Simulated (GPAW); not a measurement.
# SbPb in GPAW: convergence with plane-wave cutoff (eV)

The system is SbPb.

```
CELL_PARAMETERS angstrom
0.00000 3.16124 3.16124
3.16124 0.00000 3.16124
3.16124 3.16124 0.00000
ATOMIC_POSITIONS crystal
Pb 0.00000 0.00000 0.00000
Sb 0.50000 0.50000 0.50000
```

The cell comes from a database or a generator and needn't be the stable form of this composition.

* Program: GPAW 26.7.0
* Task: convergence study
* Functional: r2SCAN
* Potentials or basis: GPAW PAW data sets (gpaw-data 1.2.1)
* Cutoff: 200 eV
* Basis: pw
* k mesh: 7 × 7 × 7
* Occupations: fermi-dirac, width 0.05 eV
* Spin: no spin polarisation

These are the settings of the first run; the series varies plane-wave cutoff (eV), with any setting tied to it.

Hardware: 1 thread of Arm Neoverse V1 (shared host).

Task: The values tried are 200, 250, 300, 350, 400, 500, 600, 800, 1000, loosest first. From which on does the energy stay within 1 meV/atom of the tightest run that finished?

Result: From 600 on.

```
plane-wave cutoff (eV)  energy less the tightest run, at zero smearing (meV/atom)  pressure (GPa)  SCF cycles  CPU time (s)  peak memory (GiB)
                   200                                                     991.53           -4.22          16            24               0.32
                   250                                                     892.36           -3.33          17            50               0.33
                   300                                                     593.88           -6.95          15            44               0.33
                   350                                                     290.22           -5.70          18            45               0.34
                   400                                                     114.56           -3.17          18            83               0.34
                   500                                                      10.10           -0.46          18           100               0.36
                   600                                                       0.67           -0.01          18           150               0.38
                   800                                                       0.16            0.01          18           200               0.41
                  1000                                                       0.00            0.01          18           350               0.45
```

Against the tightest run, the pressure stays within 0.1 GPa from 600 on. The tightest run that finished is the yardstick and may itself not be fully converged.

Caveat, for the tightest run too: the PAW data sets were made with another functional, which shifts forces and pressure a little. Spin-orbit coupling is left out, which matters for the levels of Pb, Sb.
